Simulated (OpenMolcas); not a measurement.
**Sm²⁺ among point charges: CASSCF levels and susceptibility**

Aim: the splitting of the states of Sm²⁺ in the field of 2 point charges, its lowest levels with spin-orbit coupling and its magnetic susceptibility.

The numbers are computed with OpenMolcas 26.06 (state-averaged CASSCF, spin-orbit coupling by RASSI with atomic mean-field integrals), except any that are marked as measured or tabulated.

## (1) The system

```
Species                           : Sm²⁺ (samarium, Z = 62, 60 electrons)
Basis                             : ANO-RCC-VDZP [7s6p4d2f1g], 68 functions
Scalar Hamiltonian                : DKH2, point nucleus
Inactive shells                   : 1s 2s 2p 3s 3p 3d 4s 4p 4d 5s 5p
Active space                      : 6 electrons in 7 orbitals (4f)
Some configurations of this space : 4f6
Orbitals                          : optimised for the highest spin of each parity, averaged over all roots
```

The outer shells:

4f6
```
4f [↑ ][↑ ][↑ ][↑ ][↑ ][↑ ][  ]
```

The ion sits among 2 point charges of -2 e arranged as a linear pair (D∞h), 2.82 Å from the ion.

The work runs as a chain of OpenMolcas steps in one folder; each step below is one input file. Labels, J, g values, rates, χT and fits are worked out afterwards by a script from the matrices that RASSI stores. The input lists half of the charges; inversion (Group=XYZ) makes the rest.

## (2) Basis and integrals

File a.inp:

```
&GATEWAY
Coord
1

Sm 0.0 0.0 0.0
Basis=ANO-RCC-VDZP
Group=XYZ
NoMove
AngMom=0.0 0.0 0.0
AMFI
XField
1 Angstrom 0
0.000000 0.000000 2.820000 -2.000000
&SEWARD
```

On the command line:

```sh
$ OMP_NUM_THREADS=1 MOLCAS_MEM=2252 MOLCAS_PROJECT=a pymolcas a.inp > a.log
```

Output:

```text
Basis set label: SM.ANO-RCC...7S6P4D2F1G.

      Electronic valence basis set:
      ------------------
      Associated Effective Charge  62.000000 au
      Associated Actual Charge     62.000000 au
      Nuclear Model: Point charge

      Shell  nPrim  nBasis  Cartesian Spherical Contaminant
         s      25       7        X
         p      22       6        X
         d      15       4                 X
         f      11       2                 X
         g       4       1                 X
                  Relativistic Douglas-Kroll-Hess integrals:
                    - DKH order of Hamiltonian: 2
                    - DKH order of Properties : 0
                  Atomic mean-field integrals
```

## (3) Reference wave functions, septets of even parity, 7 roots

File a.inp:

```
&RASSCF
FileOrb=start.orb
Symmetry=1
Spin=7
nActEl=6 0 0
Inactive=15 12
Ras2=0 7
CIRoot=7 7 1
SDav=7
CIMx=300
Iter=120 100
PrWF=0.3
OrbListing=Nothing
MaxOrb=0
>>> COPY $Project.JobIph JOB001
```

On the command line:

```sh
$ OMP_NUM_THREADS=1 MOLCAS_MEM=2252 MOLCAS_PROJECT=a pymolcas a.inp > a.log
```

start.orb holds the contracted functions of the basis, ordered by shell, or the orbitals of the step before.

Output, cut to the lines that bear on the results:

```text
[...]
      Number of active orbitals                  7
[...]
      Spin quantum number                      3.0
[...]
      Active orbitals                            0   7
[...]
      Number of CSFs                             7
      Number of root(s) required                 7
[...]
      Convergence after 10 iterations
[...]
      Natural orbitals and occupation numbers for root  1
      sym 2:   1.000000   1.000000   1.000000  -0.000000   1.000000   1.000000   1.000000
      Natural orbitals and occupation numbers for root  2
      sym 2:   1.000000   1.000000   0.000000   1.000000   1.000000   1.000000   1.000000
      Natural orbitals and occupation numbers for root  3
      sym 2:   1.000000   1.000000   1.000000   1.000000  -0.000000   1.000000   1.000000
::    RASSCF root number  1 Total energy: -10419.39273286
::    RASSCF root number  2 Total energy: -10419.39087645
::    RASSCF root number  3 Total energy: -10419.39087645
::    RASSCF root number  4 Total energy: -10419.38648670
::    RASSCF root number  5 Total energy: -10419.38648670
::    RASSCF root number  6 Total energy: -10419.38067466
::    RASSCF root number  7 Total energy: -10419.38067466
```

## (4) Reference wave functions, quintets of even parity, 140 roots

File a.inp:

```
&RASSCF
FileOrb=start.orb
Symmetry=1
Spin=5
nActEl=6 0 0
Inactive=15 12
Ras2=0 7
CIRoot=140 140 1
SDav=140
CIMx=300
Iter=120 100
PrWF=0.3
OrbListing=Nothing
MaxOrb=0
CIOnly
>>> COPY $Project.JobIph JOB002
```

Output, cut to the lines that bear on the results:

```text
[...]
      Number of active orbitals                  7
[...]
      Spin quantum number                      2.0
[...]
      Active orbitals                            0   7
[...]
      Number of CSFs                           140
      Number of root(s) required               140
[...]
      Natural orbitals and occupation numbers for root  1
      sym 2:   0.962764   0.833188   0.849887   0.708323   0.849887   0.833188   0.962764
      Natural orbitals and occupation numbers for root  2
      sym 2:   0.910717   0.904615   0.723731   0.797372   0.826455   0.911353   0.925758
      Natural orbitals and occupation numbers for root  3
      sym 2:   0.925758   0.904615   0.826455   0.797372   0.723731   0.911353   0.910717
::    RASSCF root number  1 Total energy: -10419.28951850
::    RASSCF root number  2 Total energy: -10419.28920338
::    RASSCF root number  3 Total energy: -10419.28920338
[...]
::    RASSCF root number 27 Total energy: -10419.26992171
::    RASSCF root number 28 Total energy: -10419.26815770
::    RASSCF root number 29 Total energy: -10419.26815770
::    RASSCF root number 30 Total energy: -10419.26615973
```

CIOnly: the orbitals of an earlier block are kept, and only the CI is solved.

## (5) Reference wave functions, triplets of even parity, 162 roots

File a.inp:

```
&RASSCF
FileOrb=start.orb
Symmetry=1
Spin=3
nActEl=6 0 0
Inactive=15 12
Ras2=0 7
CIRoot=162 162 1
SDav=588
CIMx=300
Iter=120 100
PrWF=0.3
OrbListing=Nothing
MaxOrb=0
CIOnly
>>> COPY $Project.JobIph JOB003
```

Output, cut to the lines that bear on the results:

```text
[...]
      Number of active orbitals                  7
[...]
      Spin quantum number                      1.0
[...]
      Active orbitals                            0   7
[...]
      Number of CSFs                           588
      Number of root(s) required               162
[...]
      Natural orbitals and occupation numbers for root  1
      sym 2:   0.892061   0.822532   0.848131   0.862853   0.818903   0.863448   0.892072
      Natural orbitals and occupation numbers for root  2
      sym 2:   0.892072   0.862853   0.818903   0.822532   0.848131   0.863448   0.892061
      Natural orbitals and occupation numbers for root  3
      sym 2:   0.903106   0.859977   0.863285   0.747265   0.863285   0.859977   0.903106
::    RASSCF root number  1 Total energy: -10419.20537707
::    RASSCF root number  2 Total energy: -10419.20537707
::    RASSCF root number  3 Total energy: -10419.20525936
[...]
::    RASSCF root number 27 Total energy: -10419.19656138
::    RASSCF root number 28 Total energy: -10419.19656138
::    RASSCF root number 29 Total energy: -10419.19655638
::    RASSCF root number 30 Total energy: -10419.19655638
```

CIOnly: the orbitals of an earlier block are kept, and only the CI is solved.

## (6) Reference wave functions, singlets of even parity, 162 roots

File a.inp:

```
&RASSCF
FileOrb=start.orb
Symmetry=1
Spin=1
nActEl=6 0 0
Inactive=15 12
Ras2=0 7
CIRoot=162 162 1
SDav=490
CIMx=300
Iter=120 100
PrWF=0.3
OrbListing=Nothing
MaxOrb=0
CIOnly
>>> COPY $Project.JobIph JOB004
```

Output, cut to the lines that bear on the results:

```text
[...]
      Number of active orbitals                  7
[...]
      Spin quantum number                      0.0
[...]
      Active orbitals                            0   7
[...]
      Number of CSFs                           490
      Number of root(s) required               162
[...]
      Natural orbitals and occupation numbers for root  1
      sym 2:   1.000000   1.000000   1.000000   0.000000   1.000000   1.000000   1.000000
      Natural orbitals and occupation numbers for root  2
      sym 2:   1.000000   1.000000   1.000000   0.000000   1.000000   1.000000   1.000000
      Natural orbitals and occupation numbers for root  3
      sym 2:   0.879811   0.858123   0.857092   0.809949   0.857092   0.858123   0.879811
::    RASSCF root number  1 Total energy: -10419.16891660
::    RASSCF root number  2 Total energy: -10419.16891660
::    RASSCF root number  3 Total energy: -10419.16736476
[...]
::    RASSCF root number 27 Total energy: -10419.15955030
::    RASSCF root number 28 Total energy: -10419.15955030
::    RASSCF root number 29 Total energy: -10419.15942694
::    RASSCF root number 30 Total energy: -10419.15942694
```

CIOnly: the orbitals of an earlier block are kept, and only the CI is solved.

(Continued in part 2 of 2.)

Time and hardware: the OpenMolcas run behind this needed 80 s of wall time on one thread of Arm Neoverse V2. The host was shared with other jobs, which can slow a run.
